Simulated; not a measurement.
# H₄HfOS₃: inputs that go wrong

4 inputs were typed for H₄HfOS₃. Each is run as it stands; the log then has to tell whether the result can be used.

The runs use an electronic-structure code, Gaussian basis; the settings change from run to run.

1 further run of the same task is left out (for a known fault of the program). Runs told in other sessions of the task aren't counted.

**1. The geometry**

The structure was relaxed beforehand with PBE0-D4 in a triple-zeta def2 set. Hf takes a core potential in def2 sets; no spin-orbit term is included.

SMILES `[OH][Hf]([SH])([SH])[SH]`, 9 atoms, charge 0, spin multiplicity 1.

Atoms are counted from 1 here; the program's logs count them from 0.

Bond lengths: O1–Hf2 1.892 Å, O1–H6 0.953 Å, Hf2–S3 2.444 Å, Hf2–S4 2.437 Å, Hf2–S5 2.445 Å, S3–H7 1.348 Å, S4–H8 1.348 Å, S5–H9 1.349 Å. Angles: Hf2–O1–H6 163.7°, O1–Hf2–S3 107.9°, O1–Hf2–S4 108.5°, O1–Hf2–S5 114.1°, S3–Hf2–S4 113.1°, S3–Hf2–S5 107.9°, S4–Hf2–S5 105.4°, Hf2–S3–H7 90.0°, Hf2–S4–H8 90.7°, Hf2–S5–H9 91.3°.

**2. Input 1**

Contents of in.yaml:

```yaml
crystal:
  periodic: [false, false, false]
  atoms:
    - {symbol: O, position_ang: [-1.121915, 1.742929, -0.629025]}
    - {symbol: Hf, position_ang: [-0.263364, 0.125138, -0.153656]}
    - {symbol: S, position_ang: [-0.080133, 0.060520, 2.282844]}
    - {symbol: S, position_ang: [-1.552617, -1.730982, -1.066609]}
    - {symbol: S, position_ang: [1.984089, -0.123769, -1.083070]}
    - {symbol: H, position_ang: [-1.322422, 2.596988, -1.002030]}
    - {symbol: H, position_ang: [0.823013, -0.936307, 2.189246]}
    - {symbol: H, position_ang: [-0.920701, -2.595116, -0.247675]}
    - {symbol: H, position_ang: [2.454050, 0.860599, -0.290025]}
basis:
  gaussian: {orbitals: x2c-TZVPPall, fitting: {mean_field: cc-pVTZ-jkfit}}
total_charge: -1
magnetization: {spin_polarized: true, initial_magnetization: 1}
hamiltonian: {xc: {name: B2PLYP}}
accuracy: high
output: {forces: true}
```

Command:

```
dft run in.yaml --threads 4 --pin off --events-out ev --progress --plain --max-ram 10444MiB
```

Output:

```text
Functional definition: B2PLYP
  name "B2PLYP"
  cite "Grimme, J. Chem. Phys. 124, 034108 (2006) doi:10.1063/1.2148954"
  cite "Becke, Phys. Rev. A 38, 3098 (1988) doi:10.1103/PhysRevA.38.3098"
  cite "Lee, Yang & Parr, Phys. Rev. B 37, 785 (1988) doi:10.1103/PhysRevB.37.785"
  parameter a = 0.53
  parameter c = 0.27
  exchange = (1 - a)*b88_x + a*exact_x
  correlation = (1 - c)*lyp_c + c*(mp2_os + mp2_ss)
Error: <dir> the basis set cc-pVTZ-JKFIT has no functions for Hf
```

Wall time 0.2 s (4 threads of Intel Xeon Platinum 8488C, shared host).

**Diagnosis.** Refused before any calculation. The fitting set named has no entry for an element of this molecule. Cure: leave the fitting key out, or name a set that covers all elements and suits the basis. The input also asks for charge -1 and multiplicity 2, not those of the species named; set them back first.

**3. Input 2**

Contents of in.yaml:

```yaml
crystal:
  periodic: [false, false, false]
  atoms:
    - {symbol: O, position_ang: [-2.468212, 3.834443, -1.383854]}
    - {symbol: Hf, position_ang: [-0.579400, 0.275304, -0.338044]}
    - {symbol: S, position_ang: [-0.176293, 0.133144, 5.022258]}
    - {symbol: S, position_ang: [-3.415758, -3.808161, -2.346541]}
    - {symbol: S, position_ang: [4.364997, -0.272292, -2.382753]}
    - {symbol: H, position_ang: [-2.909328, 5.713374, -2.204467]}
    - {symbol: H, position_ang: [1.810628, -2.059875, 4.816342]}
    - {symbol: H, position_ang: [-2.025543, -5.709255, -0.544885]}
    - {symbol: H, position_ang: [5.398909, 1.893318, -0.638055]}
basis:
  gaussian: {orbitals: def2-mTZVPP}
hamiltonian: {xc: {name: PBE0-DH}}
output: {forces: true}
```

The command is unchanged.

Output (excerpt; [...] marks lines left out):

```text
Functional definition: PBE0-DH
  name "PBE0-DH"
  cite "Brémond & Adamo, J. Chem. Phys. 135, 024106 (2011) doi:10.1063/1.3604569"
  cite "Perdew, Burke & Ernzerhof, Phys. Rev. Lett. 77, 3865 (1996) doi:10.1103/PhysRevLett.77.3865"
[...]
1529 factors; integrals over basis functions are off by at most 6.9e-4 eV
[...]
mean field -35865.72897628 eV, -1318.0412292142 hartree, gradient 3.3e-6 eV, S^2 0.000000; 9 other end points of the search recorded, 0 dependent functions left out; unrestricted orbitals would lower it
16 core orbitals not correlated: weight in the atoms' cores, before any rotation towards them, 1.000 or more for the frozen orbitals, at most 0.000 for the correlated occupied ones
reference -35865.72900944 eV, -1318.0412304325 hartree; 20, 20 occupied and 125, 125 virtual orbitals, 1529 factors
second order -67.62871590 eV of doubles, -0.00000000 eV of singles
[...]
Total energy: -35874.18259892 eV, -1318.3518941162 hartree
Atom 0 at    -2.468212     3.834443    -1.383854 Å, force    -1.836809     6.881924    -2.703330 eV/Å
Atom 1 at    -0.579400     0.275304    -0.338044 Å, force    -0.019537     0.255155    -0.084647 eV/Å
Atom 2 at    -0.176293     0.133144     5.022258 Å, force     1.225601    -1.377745    -0.212888 eV/Å
Atom 3 at    -3.415758    -3.808161    -2.346541 Å, force     0.677878    -1.111435     1.026282 eV/Å
Atom 4 at     4.364997    -0.272292    -2.382753 Å, force     0.664041     1.206023     0.897703 eV/Å
Atom 5 at    -2.909328     5.713374    -2.204467 Å, force     1.892925    -7.180733     2.901392 eV/Å
Atom 6 at     1.810628    -2.059875     4.816342 Å, force    -1.255879     1.396928     0.117243 eV/Å
Atom 7 at    -2.025543    -5.709255    -0.544885 Å, force    -0.790266     1.077761    -1.028507 eV/Å
Atom 8 at     5.398909     1.893318    -0.638055 Å, force    -0.557955    -1.147878    -0.913248 eV/Å
Dipole moment:    -0.283774     0.816474    -1.213766 e Å
```

Run time: 62 s. Hardware: 4 threads of Intel Xeon Platinum 8488C, shared host; peak memory 0.78 GiB.

Diagnosis: It ended without an error, which proves nothing about the input. The geometry is stretched to more than twice its size. The shortest distance is 2.10 Å (O1–H6), against 0.95 Å in the relaxed molecule. Its energy is no property of the relaxed molecule. To mend it, use the relaxed coordinates.

**4. Input 3**

Contents of in.yaml:

```yaml
crystal:
  periodic: [false, false, false]
  atoms:
    - {symbol: O, position_ang: [-1.121915, 1.742929, -0.629025]}
    - {symbol: Hf, position_ang: [-0.263364, 0.125138, -0.153656]}
    - {symbol: S, position_ang: [-0.080133, 0.060520, 2.282844]}
    - {symbol: S, position_ang: [-1.552617, -1.730982, -1.066609]}
    - {symbol: S, position_ang: [1.984089, -0.123769, -1.083070]}
    - {symbol: H, position_ang: [-1.322422, 2.596988, -1.002030]}
    - {symbol: H, position_ang: [0.823013, -0.936307, 2.189246]}
    - {symbol: H, position_ang: [-0.920701, -2.595116, -0.247675]}
    - {symbol: H, position_ang: [2.454050, 0.860599, -0.290025]}
basis:
  gaussian: {orbitals: def2-SVP, final_grid: {core_spheres: 1, valence_spheres: 1, degree: 5}}
hamiltonian: {xc: {name: wB97M-V}}
accuracy: high
```

The command is unchanged.

Output (excerpt; [...] marks lines left out):

```text
Functional definition: wB97M-V
  name "wB97M-V"
  cite "Mardirossian & Head-Gordon, J. Chem. Phys. 144, 214110 (2016) doi:10.1063/1.4952647"
  cite "Becke, J. Chem. Phys. 107, 8554 (1997) doi:10.1063/1.475007"
  cite "Vydrov & Van Voorhis, J. Chem. Phys. 133, 244103 (2010) doi:10.1063/1.3521275"
  # Of w^i u^j: cxij and so on, Table III.
[...]
  gx(w, u) = 1 - cx + cx01*u + cx10*w
  gss(w, u) = css00 + css04*u^4 + css10*w + css20*w^2 + css43*w^4*u^3
  gos(w, u) = cos00 + cos10*w + (cos20 + cos21*u)*w^2 + (cos60 + cos61*u)*w^6
[...]
      + integral(e_c_pw_mod_opposite_spin*gos(b97_w_opposite, b97_u_opposite)) + vv10(b, c)
2585 factors; integrals over basis functions are off by at most 6.3e-9 eV
531 factors; integrals over basis functions are off by at most 1.8e-9 eV
[...]
mean field -35905.87874233 eV, -1319.5167059017 hartree, gradient 5.3e-8 eV, S^2 0.000000; 0 other end points of the search recorded, 0 dependent functions left out
reference -35905.87875453 eV, -1319.5167063501 hartree; 36, 36 occupied and 84, 84 virtual orbitals, 2585 factors
Total energy: -35905.87875453 eV, -1319.5167063501 hartree
```

Run time: 45 s. Hardware: 4 threads of Intel Xeon Platinum 8488C, shared host; peak memory 0.68 GiB.

**Diagnosis.** The run converged, but a converged run isn't a right one. The integration grid is far too coarse. Its energy carries the error of the grid. To mend it, drop final_grid and take the default grid.

**5. Input 4**

Contents of in.yaml:

```yaml
crystal:
  periodic: [false, false, false]
  atoms:
    - {symbol: O, position_ang: [-1.121915, 1.742929, -0.629025]}
    - {symbol: Hf, position_ang: [-0.263364, 0.125138, -0.153656]}
    - {symbol: S, position_ang: [-0.080133, 0.060520, 2.282844]}
    - {symbol: S, position_ang: [-1.552617, -1.730982, -1.066609]}
    - {symbol: S, position_ang: [1.984089, -0.123769, -1.083070]}
    - {symbol: H, position_ang: [-1.322422, 2.596988, -1.002030]}
    - {symbol: H, position_ang: [0.823013, -0.936307, 2.189246]}
    - {symbol: H, position_ang: [-0.920701, -2.595116, -0.247675]}
    - {symbol: H, position_ang: [2.454050, 0.860599, -0.290025]}
basis:
  gaussian: {orbitals: def2-mTZVPP}
total_charge: 3
magnetization: {spin_polarized: true, initial_magnetization: 1}
hamiltonian: {xc: {name: B2PLYP}}
accuracy: high
output: {forces: true}
```

Same command.

Output (excerpt; [...] marks lines left out):

```text
Functional definition: B2PLYP
  name "B2PLYP"
  cite "Grimme, J. Chem. Phys. 124, 034108 (2006) doi:10.1063/1.2148954"
  cite "Becke, Phys. Rev. A 38, 3098 (1988) doi:10.1103/PhysRevA.38.3098"
  cite "Lee, Yang & Parr, Phys. Rev. B 37, 785 (1988) doi:10.1103/PhysRevB.37.785"
[...]
3213 factors; integrals over basis functions are off by at most 9.6e-8 eV
[...]
mean field -35866.86954630 eV, -1318.0831443891 hartree, gradient 1.0e-7 eV, S^2 1.754781; 10 other end points of the search recorded, 0 dependent functions left out
16 core orbitals not correlated: weight in the atoms' cores, before any rotation towards them, 1.000 or more for the frozen orbitals, at most 0.000 for the correlated occupied ones
reference -35866.86957516 eV, -1318.0831454498 hartree; 19, 18 occupied and 126, 127 virtual orbitals, 3213 factors
second order -27.39195705 eV of doubles, -0.00000000 eV of singles
[...]
Total energy: -35874.26540357 eV, -1318.3549371306 hartree
Atom 0 at    -1.121915     1.742929    -0.629025 Å, force     1.533052    -2.944855     0.910525 eV/Å
Atom 1 at    -0.263364     0.125138    -0.153656 Å, force    -2.295169     4.014403    -1.224382 eV/Å
Atom 2 at    -0.080133     0.060520     2.282844 Å, force    -0.192405     0.322446     2.617732 eV/Å
Atom 3 at    -1.552617    -1.730982    -1.066609 Å, force    -1.753588    -1.670511    -1.264179 eV/Å
Atom 4 at     1.984089    -0.123769    -1.083070 Å, force     2.214092    -0.379629    -1.315503 eV/Å
Atom 5 at    -1.322422     2.596988    -1.002030 Å, force    -0.524611     1.348672    -0.507513 eV/Å
Atom 6 at     0.823013    -0.936307     2.189246 Å, force     0.418100    -0.450111     0.417381 eV/Å
Atom 7 at    -0.920701    -2.595116    -0.247675 Å, force     0.049961    -0.713397     0.197387 eV/Å
Atom 8 at     2.454050     0.860599    -0.290025 Å, force     0.550568     0.472981     0.168553 eV/Å
Dipole moment:     0.637832    -0.567161     0.317161 e Å
```

Run time: 78 s. Hardware: 4 threads of Intel Xeon Platinum 8488C, shared host; peak memory 1.4 GiB.

**Diagnosis.** It ended without an error, which proves nothing about the input. The charge is far from anything that the molecule holds. The typed spin has to follow the charge. It asks for charge +3; the species has 0. Its energy belongs to another ion. Fix: type the charge that the molecule really has.

**6. Summary**

```csv
input,level,ended,cause,time
1,B2PLYP/x2c-TZVPPall,refused,the fitting set named has no entry for an element of this molecule,0.2 s
2,PBE0-DH/def2-mTZVPP,converged,the geometry is stretched to more than twice its size,62 s
3,wB97M-V/def2-SVP,converged,the integration grid is far too coarse,45 s
4,B2PLYP/def2-mTZVPP,converged,the charge is far from anything that the molecule holds,78 s
```

1 refused, 3 converged. A refusal costs next to no computing time. The dangerous case is the input that converges on a wrong geometry, charge, spin, basis or grid: often only a look at the input shows it.
